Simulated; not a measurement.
# La2MgTiO6 (R-3): melt, quench and glass, part 2 of 4

What does a liquid and a glass of the formula of La2MgTiO6 (R-3) look like? Random packing, a short run at 3794 K, a quench and a relaxation.

DFT PBEsol, scalar-relativistic, plane waves, PAW. The steps go on from the part before.

## Step 7: Positions and forces

Extended XYZ, with forces in eV/Å:

```xyz
10
Lattice="5.265 0.000 0.000 0.000 5.265 0.000 0.000 0.000 5.265" Properties=species:S:1:pos:R:3:forces:R:3 pbc="T T T" time_fs=60.0 T=2774 dE=3.6021
La    1.917    5.081    1.078    1.444    0.381   -0.009
La    4.520    2.436    1.122    1.942   -0.935   -0.815
Mg    2.261    2.575    3.925   -1.794   -0.879   -1.369
O     2.526    2.927    1.437   -0.710    0.705    0.902
O     3.766    3.464    4.454   -0.114    1.352   -1.469
O     0.786    3.605    3.056    0.497    1.218   -1.316
O     0.746    1.540    4.706    1.315   -0.820   -1.229
O     3.646    0.576    2.378    1.664   -0.796    2.579
O     0.034    4.747    5.475   -0.901   -0.768    0.575
Ti    5.050    4.850    3.710   -3.343    0.543    2.150
10
Lattice="5.265 0.000 0.000 0.000 5.265 0.000 0.000 0.000 5.265" Properties=species:S:1:pos:R:3:forces:R:3 pbc="T T T" time_fs=120.0 T=3863 dE=3.7834
La    2.107    5.103    1.060   -2.009   -0.359    2.002
La    4.499    2.242    0.970    1.697    0.937    1.622
Mg    2.322    2.771    3.733   -2.102   -1.967   -0.289
O     2.338    2.456    0.380    2.498    2.978    0.661
O     4.035    3.429    3.785    0.748    2.673    0.723
O     0.915    3.755    2.722    0.490    1.892   -1.050
O     1.113    1.152    4.627   -2.752   -3.024   -1.367
O     3.497    1.121    2.720    1.121   -2.084    1.298
O    -0.760    5.125    5.839   -0.821   -0.149   -3.392
Ti    4.668    5.121    3.943    1.130   -0.896   -0.207
10
Lattice="5.265 0.000 0.000 0.000 5.265 0.000 0.000 0.000 5.265" Properties=species:S:1:pos:R:3:forces:R:3 pbc="T T T" time_fs=180.0 T=2726 dE=4.7943
La    2.189    5.211    1.094   -0.481   -2.067    1.652
La    4.684    2.016    0.862    0.874    2.098    0.882
Mg    2.673    2.610    3.489   -0.907   -0.507   -2.684
O     2.565    2.485   -0.031    1.928   -1.491    1.697
O     4.646    3.176    3.526   -0.192   -1.020   -1.004
O     1.368    3.387    1.822   -0.656   -1.344    2.888
O     1.275    0.405    4.603   -5.011   -0.378   -3.989
O     3.568    0.608    2.668    2.939    0.819    2.749
O    -1.036    4.313    5.692    1.015    2.283   -0.366
Ti    4.801    4.764    4.091    0.492    1.608   -1.826
10
Lattice="5.265 0.000 0.000 0.000 5.265 0.000 0.000 0.000 5.265" Properties=species:S:1:pos:R:3:forces:R:3 pbc="T T T" time_fs=240.0 T=4119 dE=5.0546
La    2.108    5.480    1.138   -1.452   -1.370   -0.483
La    4.760    2.065    0.598    0.632    2.398    0.761
Mg    2.617    2.200    3.294    0.056   -0.285    1.843
O     2.628    2.072   -0.106    2.400   -0.197   -0.833
O     5.488    3.176    3.713   -1.462    1.028    2.159
O     1.510    2.658    1.969   -1.002    0.003   -1.806
O     0.943    0.623    4.199    4.961    3.823    1.102
O     3.812    0.601    2.375    1.533    0.775    2.410
O    -1.459    4.708    5.283    1.751   -0.518   -0.012
Ti    5.018    4.869    3.981   -7.417   -5.657   -5.142
10
Lattice="5.265 0.000 0.000 0.000 5.265 0.000 0.000 0.000 5.265" Properties=species:S:1:pos:R:3:forces:R:3 pbc="T T T" time_fs=300.0 T=2856 dE=2.6269
La    2.036    5.339    1.043    1.561   -0.844   -1.664
La    4.949    2.338    1.009   -0.673    1.195   -0.688
Mg    2.648    2.074    3.382    4.923   -1.738    5.702
O     3.181    1.632   -0.066   -2.006   -0.667   -1.201
O     4.478    3.069    3.308    0.259    1.621   -0.604
O     1.669    2.606    2.214   -4.288    2.274   -5.178
O     0.542    0.548    4.386    2.504    0.034    0.004
O     3.833    0.668    2.292    0.326   -0.856    2.058
O    -1.266    4.393    5.477    0.150   -0.381   -1.329
Ti    4.582    4.829    3.610   -2.757   -0.638    2.900
10
Lattice="5.265 0.000 0.000 0.000 5.265 0.000 0.000 0.000 5.265" Properties=species:S:1:pos:R:3:forces:R:3 pbc="T T T" time_fs=360.0 T=5020 dE=4.1583
La    2.344    5.208    0.983   -2.328   -5.018    4.743
La    5.022    2.016    1.263   -0.927    0.979    2.009
Mg    2.560    2.078    3.718   -0.918    1.158   -2.829
O     3.330    1.095   -0.184    2.065    3.151   -1.543
O     4.017    3.679    3.079   -1.824   -6.482   -2.677
O     1.412    3.034    1.844    2.430    0.701    0.672
O     0.745    0.801    3.009    0.320   -0.959    1.687
O     3.393    0.603    2.880    0.658    0.821   -2.614
O    -0.685    4.090    5.558    0.777    1.462   -1.311
Ti    4.734    4.886    3.824   -0.252    4.187    1.862
10
Lattice="5.265 0.000 0.000 0.000 5.265 0.000 0.000 0.000 5.265" Properties=species:S:1:pos:R:3:forces:R:3 pbc="T T T" time_fs=420.0 T=4071 dE=2.8307
La    2.333    4.738    1.053    2.595    0.064   -0.993
La    5.216    1.896    1.427   -0.067    0.241   -3.170
Mg    2.873    2.425    3.244   -1.010   -1.491    2.700
O     3.684    1.460   -0.031   -0.986    0.351   -2.029
O     4.276    3.339    2.632    0.597    4.124    2.001
O     1.612    3.155    2.151    0.081   -0.653    0.243
O     0.662    0.221    2.642    1.652    0.500   -0.345
O     3.223    0.683    2.739    1.261   -0.976    0.487
O     0.428    4.705    5.098   -0.873   -0.162    1.910
Ti    4.725    5.156    3.712   -3.249   -1.998   -0.804
10
Lattice="5.265 0.000 0.000 0.000 5.265 0.000 0.000 0.000 5.265" Properties=species:S:1:pos:R:3:forces:R:3 pbc="T T T" time_fs=480.0 T=3889 dE=4.3821
La    2.575    4.691    1.302   -0.210    0.561   -0.722
La    5.252    2.086    1.515    0.908   -2.911   -1.196
Mg    2.943    2.161    4.090    0.884   -1.908   -1.754
O     3.772    1.074    0.324   -1.909    2.471   -0.892
O     4.966    3.042    3.697   -2.012   -3.342    0.395
O     2.462    2.654    1.962   -0.029    1.139    2.653
O     1.136    0.501    2.587   -0.478   -0.870    2.018
O     3.880    0.476    3.257   -3.280    0.636   -1.764
O     0.709    5.341    5.401   -0.436   -1.837   -2.441
Ti    5.108    4.699    3.655    6.562    6.062    3.703
```

## Step 8: The quench, with velocities drawn anew

input.yaml

```yaml
crystal:
  lattice:
    - [5.2648292329, 0.0, 0.0]
    - [0.0, 5.2648292329, 0.0]
    - [0.0, 0.0, 5.2648292329]
  atoms:
    - { symbol: La, position: [0.4891571105, 0.891056287, 0.2472485131] }
    - { symbol: La, position: [0.9975555714, 0.3962561769, 0.2877773387] }
    - { symbol: Mg, position: [0.5589076219, 0.4104352957, 0.7768181391] }
    - { symbol: O, position: [0.7164161617, 0.2039164931, 0.0615396019] }
    - { symbol: O, position: [0.9432631059, 0.5777367619, 0.7022414579] }
    - { symbol: O, position: [0.4676339507, 0.5040917579, 0.3726822575] }
    - { symbol: O, position: [0.2158147987, 0.0951871823, 0.4912998221] }
    - { symbol: O, position: [0.7370118553, 0.090349118, 0.6185429978] }
    - { symbol: O, position: [0.1345865615, 0.0143892067, 0.0257965758] }
    - { symbol: Ti, position: [0.9701495954, 0.8925478817, 0.6943184042] }
basis:
  ecutwfc: 420
kpoints:
  mp_grid: { grid: [1, 1, 1] }
hamiltonian:
  xc: pbesol
scf:
  occupations: { method: gaussian, width: 0.1 }
  convergence: { dr2_threshold: 1.0e-06 }
output:
  forces: true
  stress: true
  eigenvalues: true
md:
  timestep: 2.0
  n_steps: 240
  ensemble: nvt_langevin
  friction: 0.04
  temperature: 3794
  initial_velocities: maxwell_boltzmann
  seed: 588601
  temperature_schedule: [{ n_steps: 240, end_temperature: 300 }]
```

Command:

```sh
$ dft run input.yaml --threads 8 --pin off --max-ram 14336MiB --backend cpu --events-out ev --progress --plain --runs-dir out
```

The log of the run, cut to the lines that bear on the results:

```text
Warning: md: disabling space-group detection — thermal motion breaks the input geometry's symmetry, so no spatial operation reduces the k-mesh or symmetrises the density; time reversal is kept, so that k and −k are solved as one point where they differ and the mesh holds both, and exact [...]
Warning: scf.convergence.dr2_threshold = 1e-6 eV is looser than this run's default, which is 1e-7 eV or tighter. The error in the forces grows as the threshold's square root, so leave the key out unless less accurate forces are enough
Warning: output.stress: scf.convergence.dr2_threshold = 1e-6 eV is looser than the 1e-9 eV advised for a printed stress (1e-10 eV for each atom of the cell: 10). What an SCF threshold leaves in a stress goes as its square root, and in the free energy as the threshold itself, and one [...]
Warning: RAYON_NUM_THREADS=8 ignored (pool sized by the plan → 8); use --threads N
[...]
md step     8: t =    16.00 fs  T =  4354.4 K (target 3684.8 K)  F+E_penalty+E_count = -20084.83600435 eV  E_kin = 5.628538 eV  P_inst = 4.8942 GPa  (7 SCF iters)
[...]
md step    16: t =    32.00 fs  T =  3794.3 K (target 3568.3 K)  F+E_penalty+E_count = -20084.99366622 eV  E_kin = 4.904553 eV  P_inst = 8.6879 GPa  (7 SCF iters)
[...]
md step    24: t =    48.00 fs  T =  2833.6 K (target 3451.9 K)  F+E_penalty+E_count = -20085.02331934 eV  E_kin = 3.662757 eV  P_inst = -0.9506 GPa  (7 SCF iters)
[...]
md step    32: t =    64.00 fs  T =  1552.5 K (target 3335.4 K)  F+E_penalty+E_count = -20084.08282967 eV  E_kin = 2.006782 eV  P_inst = 3.4746 GPa  (5 SCF iters)
md step    33: t =    66.00 fs  T =  1865.0 K (target 3320.9 K)  F+E_penalty+E_count = -20083.95609258 eV  E_kin = 2.410640 eV  P_inst = 5.0317 GPa  (7 SCF iters)
md step    34: t =    68.00 fs  T =  2250.5 K (target 3306.3 K)  F+E_penalty+E_count = -20083.82060886 eV  E_kin = 2.909046 eV  P_inst = 6.5482 GPa  (6 SCF iters)
```

## Step 9: More of the same log: quench, thermostat set-point from 3794 to 300 K

Output, continued, cut to the lines that bear on the results:

```text
md step    35: t =    70.00 fs  T =  2298.9 K (target 3291.7 K)  F+E_penalty+E_count = -20083.72964550 eV  E_kin = 2.971538 eV  P_inst = 7.2491 GPa  (7 SCF iters)
[...]
md step    64: t =   128.00 fs  T =  4097.8 K (target 2869.5 K)  F+E_penalty+E_count = -20085.60271711 eV  E_kin = 5.296862 eV  P_inst = 12.5796 GPa  (7 SCF iters)
[...]
md step   122: t =   244.00 fs  T =  2773.2 K (target 2025.2 K)  F+E_penalty+E_count = -20085.48560271 eV  E_kin = 3.584670 eV  P_inst = 9.2874 GPa  (6 SCF iters)
[...]
md step   149: t =   298.00 fs  T =  1616.7 K (target 1632.1 K)  F+E_penalty+E_count = -20085.92758999 eV  E_kin = 2.089742 eV  P_inst = 3.0261 GPa  (6 SCF iters)
md step   150: t =   300.00 fs  T =  1423.3 K (target 1617.5 K)  F+E_penalty+E_count = -20085.95172983 eV  E_kin = 1.839704 eV  P_inst = 2.0234 GPa  (7 SCF iters)
```

## Step 10: The log goes on: quench, thermostat set-point from 3794 to 300 K

The log, continued, cut to the lines that bear on the results:

```text
md step   151: t =   302.00 fs  T =  1095.2 K (target 1603.0 K)  F+E_penalty+E_count = -20085.97509087 eV  E_kin = 1.415715 eV  P_inst = 0.8588 GPa  (6 SCF iters)
[...]
md step   173: t =   346.00 fs  T =  1122.7 K (target 1282.7 K)  F+E_penalty+E_count = -20086.82065864 eV  E_kin = 1.451251 eV  P_inst = 3.4027 GPa  (5 SCF iters)
[...]
  atom   7  O      0.21713498     0.09798216     0.39368304
  atom   8  O     -0.13481022     0.08486098     0.73226100
[...]
--- Stress (GPa, compression-positive) ---
       -1.195963       5.087567      -0.892407
        5.087566       0.686519       0.376413
       -0.892407       0.376413      -7.301674
  P = ⅓ Tr σ = -2.6037 GPa (-26.037 kbar)
--- Band table (eV) ---
[...]
--- MD trajectory: 240 steps, t = 0.0 → 480.0 fs ---
  final state: T = 530.1 K   F+E_penalty+E_count = -20087.67625590 eV   E_kin = 0.685196 eV
```

It took 90 s on 8 threads of Arm Neoverse V1, shared host; peak memory 0.39 GiB.

## Step 11: The trajectory

The trajectory, every 13 steps (energies from step 0); msd is the mean square displacement from the start, the centre of mass held:

```
time (fs)  T (K)  potential energy change (meV/atom)  pressure (GPa)  msd O (Å²)  msd Mg (Å²)  msd La (Å²)  msd Ti (Å²)
      0.0   3415                                 0.0            13.6       0.000        0.000        0.000        0.000
     26.0   4056                              -243.6             7.3       0.288        0.196        0.019        0.045
     52.0   1961                              -211.3            -1.9       0.700        0.568        0.036        0.168
     78.0   3048                              -173.0             2.9       1.004        0.586        0.024        0.063
    104.0   3299                              -278.2             5.8       1.366        0.274        0.035        0.053
    130.0   3660                              -289.5            11.0       1.938        0.297        0.031        0.188
    156.0   2850                              -240.0             4.6       2.209        0.329        0.016        0.105
    182.0   2977                              -320.9             8.7       2.128        0.163        0.049        0.050
    208.0   3513                              -376.5             9.5       2.171        0.058        0.067        0.043
    234.0   2312                              -260.8             2.7       2.351        0.358        0.055        0.091
    260.0   2300                              -389.0             5.1       2.114        0.716        0.072        0.037
    286.0   2261                              -301.1             5.5       1.987        0.753        0.115        0.173
    312.0   1131                              -367.2            -1.9       2.151        0.670        0.084        0.123
    338.0   1405                              -354.7             3.9       2.367        0.564        0.043        0.066
    364.0   1604                              -499.7             1.6       2.289        0.256        0.045        0.002
    390.0   1277                              -487.4             4.1       2.245        0.149        0.036        0.012
    416.0   1314                              -513.4             3.8       2.019        0.369        0.052        0.050
    442.0    746                              -481.1             3.6       1.866        0.557        0.065        0.017
    468.0    787                              -512.2             0.5       1.785        0.430        0.053        0.034
    480.0    530                              -501.6            -2.1       1.917        0.382        0.045        0.052
```

time (fs), T (K) and a bar:
```
      0.0       3415 ######################
     20.0       3844 ##########################
     42.0       2324 ##############
     62.0       1529 ########
     84.0       3315 ######################
    104.0       3299 #####################
    126.0       4415 ##############################
    146.0       3274 #####################
    166.0       2152 #############
    188.0       1401 #######
    208.0       3513 #######################
    230.0       2723 #################
    250.0       2348 ##############
    272.0       1593 ########
    292.0       2404 ##############
    314.0       1738 #########
    334.0       1322 ######
    354.0       1460 #######
    376.0        832 ##
    396.0       1525 ########
    418.0       1475 #######
    438.0        934 ###
    460.0        761 ##
    480.0        530
```

Pair distribution over the second half of the run:

```csv
r (Å),g O–O,g La–O
0.68,0.00,0.00
0.84,0.00,0.00
1.00,0.00,0.00
1.16,0.00,0.00
1.32,0.00,0.00
1.48,0.00,0.00
1.64,0.00,0.00
1.80,0.00,0.00
1.96,0.00,0.53
2.12,0.03,1.89
2.28,0.22,2.42
2.44,1.29,2.47
```

## Step 12: Frames from the trajectory

Positions (Å) and forces (eV/Å):

```xyz
10
Lattice="5.265 0.000 0.000 0.000 5.265 0.000 0.000 0.000 5.265" Properties=species:S:1:pos:R:3:forces:R:3 pbc="T T T" time_fs=60.0 T=1273 dE=-1.6952
La    2.676    4.843    1.040   -2.392   -0.768    0.197
La    5.482    2.171    1.229   -1.407   -1.266    0.913
Mg    2.650    1.709    3.491    0.208    0.534    0.365
O     3.098    1.576    0.181   -0.029    1.612   -2.037
O     5.427    3.149    3.894   -0.204   -0.028   -0.393
O     2.540    3.449    2.594    0.675   -2.475    0.842
O     1.139    0.422    2.923    0.575    1.258    0.982
O     4.108    0.563    2.355   -0.709    1.335    3.652
O    -0.394   -0.386    0.405    2.057   -0.239   -3.135
Ti    4.978    4.827    3.836    1.228    0.036   -1.387
10
Lattice="5.265 0.000 0.000 0.000 5.265 0.000 0.000 0.000 5.265" Properties=species:S:1:pos:R:3:forces:R:3 pbc="T T T" time_fs=120.0 T=2801 dE=-2.5389
La    2.826    4.914    0.883   -2.157    0.855    0.729
La    5.501    2.153    1.383   -1.994   -4.310   -7.932
Mg    2.788    2.129    3.471   -0.330    0.245   -0.329
O     2.626    2.503    0.051   -0.719   -0.641   -0.549
O     5.917    3.176    2.831    3.298    2.160    5.959
O     3.454    3.867    2.565    1.239   -2.564    1.434
O     1.234    0.310    2.735    0.452    0.394    0.036
O     4.079    0.939    2.520   -0.328    0.167    1.022
O    -0.502   -0.652   -0.079    1.477    0.075   -1.763
Ti    5.028    4.614    3.349   -0.938    3.619    1.393
10
Lattice="5.265 0.000 0.000 0.000 5.265 0.000 0.000 0.000 5.265" Properties=species:S:1:pos:R:3:forces:R:3 pbc="T T T" time_fs=180.0 T=2690 dE=-3.2180
La    2.590    4.574    1.087    0.358    2.503    0.897
La    5.574    2.090    1.200   -2.797    0.290    0.736
Mg    2.725    2.159    3.699   -0.600    0.778   -1.496
O     2.373    2.646    0.182   -0.772   -1.594   -0.342
O     6.532    3.411    3.033    0.983   -0.555   -0.816
O     4.069    3.690    2.094    2.312   -0.914    3.572
O     1.121    0.624    2.488    1.912   -0.544    0.923
O     4.065    0.995    3.279    1.064   -1.606    0.771
O    -0.017   -1.031    0.040    0.593    2.015   -1.193
Ti    5.387    4.714    3.608   -3.053   -0.373   -3.051
10
Lattice="5.265 0.000 0.000 0.000 5.265 0.000 0.000 0.000 5.265" Properties=species:S:1:pos:R:3:forces:R:3 pbc="T T T" time_fs=240.0 T=2688 dE=-2.8123
La    2.698    4.592    1.255    1.753   -0.079   -2.156
La    5.624    1.932    1.194   -0.361    1.258   -0.982
Mg    2.758    2.078    3.363    1.338   -0.347    1.227
O     2.309    2.113   -0.062   -0.299    0.720    2.426
O     7.085    3.488    2.659   -4.644    1.001   -0.106
O     4.236    3.256    2.524    2.545   -0.334   -1.222
O     1.149    0.988    3.175   -0.981   -0.508   -2.451
O     3.559    0.247    3.190    1.338    1.617   -0.525
O     0.072   -0.380   -0.123    0.008   -0.397    0.920
Ti    5.246    4.933    3.375   -0.698   -2.930    2.869
10
Lattice="5.265 0.000 0.000 0.000 5.265 0.000 0.000 0.000 5.265" Properties=species:S:1:pos:R:3:forces:R:3 pbc="T T T" time_fs=300.0 T=1423 dE=-3.2911
La    2.642    4.811    1.192    1.246   -1.663    0.993
La    5.706    1.952    1.008   -2.518    1.848   -1.019
Mg    2.487    2.068    3.292    1.899   -0.811   -1.465
O     2.587    2.211   -0.243   -0.817   -0.645    5.151
O     6.736    3.623    3.182   -1.888    2.011   -1.390
O     4.061    3.276    2.535    0.489   -1.217   -1.054
O     1.037    0.881    2.629    0.776   -0.825    0.010
O     3.917    0.482    2.730   -0.953    0.752   -0.483
O    -0.582   -0.797   -0.040    0.569    0.075    0.869
Ti    5.011    4.454    3.482    1.198    0.474   -1.613
10
Lattice="5.265 0.000 0.000 0.000 5.265 0.000 0.000 0.000 5.265" Properties=species:S:1:pos:R:3:forces:R:3 pbc="T T T" time_fs=360.0 T=1581 dE=-4.9772
La    2.714    4.670    1.131    0.144   -0.591    0.146
La    5.595    1.874    1.079   -1.241    1.004    1.052
Mg    2.845    2.233    3.358   -0.662   -1.584    0.835
O     2.322    1.805    0.127    0.553    0.315   -1.690
O     6.855    3.588    2.785   -0.408    0.808   -0.079
O     4.371    3.182    2.580   -0.298   -0.124   -0.363
O     1.107    0.853    2.845    0.362   -0.802    0.050
O     3.933    0.374    2.527    0.292    1.611    0.542
O    -0.375   -0.707   -0.095    0.492   -0.049   -0.681
Ti    5.258    4.637    3.381    0.767   -0.588    0.188
10
Lattice="5.265 0.000 0.000 0.000 5.265 0.000 0.000 0.000 5.265" Properties=species:S:1:pos:R:3:forces:R:3 pbc="T T T" time_fs=420.0 T=1277 dE=-5.1302
La    2.936    4.818    1.153   -1.201   -2.149   -1.145
La    5.473    1.917    1.063    1.271    1.266    0.387
Mg    2.773    1.916    3.349   -0.074    0.588    0.556
O     2.425    1.824    0.051   -0.286   -0.316   -0.754
O     6.657    3.416    2.497    0.805   -1.045   -0.624
O     4.126    3.328    2.950    0.277    0.556   -0.531
O     1.500    0.606    2.533   -0.485    0.497   -0.091
O     4.164    0.695    2.409    1.020    0.073    0.428
O    -0.108   -0.228   -0.342    0.533   -0.374    1.398
Ti    5.500    4.571    3.231   -1.860    0.904    0.376
10
Lattice="5.265 0.000 0.000 0.000 5.265 0.000 0.000 0.000 5.265" Properties=species:S:1:pos:R:3:forces:R:3 pbc="T T T" time_fs=480.0 T=530 dE=-5.0156
La    2.798    4.746    1.011   -0.850   -0.183    0.848
La    5.272    1.931    0.989    1.504    1.375   -0.141
Mg    2.698    2.082    3.248   -0.197   -0.249    0.288
O     2.511    1.526   -0.070    0.423    0.266   -1.067
O     6.483    3.341    2.228    1.284    0.627    0.889
O     4.150    3.638    3.014   -1.861   -1.381    0.274
O     1.405    0.632    2.409    0.217    0.098    0.394
O     4.146    0.791    2.426   -0.135    0.085    0.732
O     0.415   -0.486   -0.082   -0.452   -0.044   -2.151
Ti    5.493    4.767    3.342    0.065   -0.594   -0.067
```

## Step 13: Relaxing the quenched cell, volume free

input.yaml

```yaml
crystal:
  lattice:
    - [5.2648292329, 0.0, 0.0]
    - [0.0, 5.2648292329, 0.0]
    - [0.0, 0.0, 5.2648292329]
  atoms:
    - { symbol: La, position: [0.5313795112, 0.9013694169, 0.192049672] }
    - { symbol: La, position: [0.0013899554, 0.3666865341, 0.1878988371] }
    - { symbol: Mg, position: [0.5125234825, 0.395458424, 0.6169747093] }
    - { symbol: O, position: [0.4768566116, 0.2897745134, 0.9866233413] }
    - { symbol: O, position: [0.2313595949, 0.6346299303, 0.4231003321] }
    - { symbol: O, position: [0.7882776906, 0.6909986082, 0.5724994131] }
    - { symbol: O, position: [0.2668145626, 0.1201233184, 0.4575147429] }
    - { symbol: O, position: [0.787553081, 0.1502395353, 0.4608043125] }
    - { symbol: O, position: [0.078792508, 0.9077259744, 0.9844255248] }
    - { symbol: Ti, position: [0.0433722864, 0.9053499406, 0.6347602391] }
basis:
  ecutwfc: 420
kpoints:
  mp_grid: { grid: [1, 1, 1] }
hamiltonian:
  xc: pbesol
scf:
  occupations: { method: gaussian, width: 0.05 }
output:
  forces: true
  stress: true
  eigenvalues: true
relax:
  adjacent_minimum: "off"
  f_tol: 0.05
  max_steps: 45
  cell: { stress_tol: 0.3, fix: [shape] }
```

Command:

```sh
$ dft run input.yaml --threads 8 --pin off --max-ram 14336MiB --backend cpu --events-out ev --progress --plain --runs-dir out
```

The log of the run, cut to the lines that bear on the results:

```text
Warning: RAYON_NUM_THREADS=8 ignored (pool sized by the plan → 8); use --threads N
[...]
[... 5 set-up lines as earlier in the session ...]
[...]
relax step   5: F+E_penalty+E_count = -20088.71732564 eV  Δ(F+E_penalty+E_count) = -3.291e-2 eV  max|allowed force component| = 3.140e-1 eV/Å  Δτ_max = 0.2000 Å  P = +0.358 GPa  Ω = 144.474 Å³  energy of the carried Pulay correction = +3.924e-3 eV  fix = [alpha, beta, gamma, b/a, c/a]  [...]
SCF iter   2: F=—  HF=-20088.753303 eV  |F-HF|=—  |Δ(HF+E_count)|=   1.13e-2  Δρ=5.43e-3  dr2=3.15e-2  ethr=1.11e-4  ⟨swp⟩=3.0  Hψ=73  notcnv=0
```

(Part 2 of 4 ends here.)
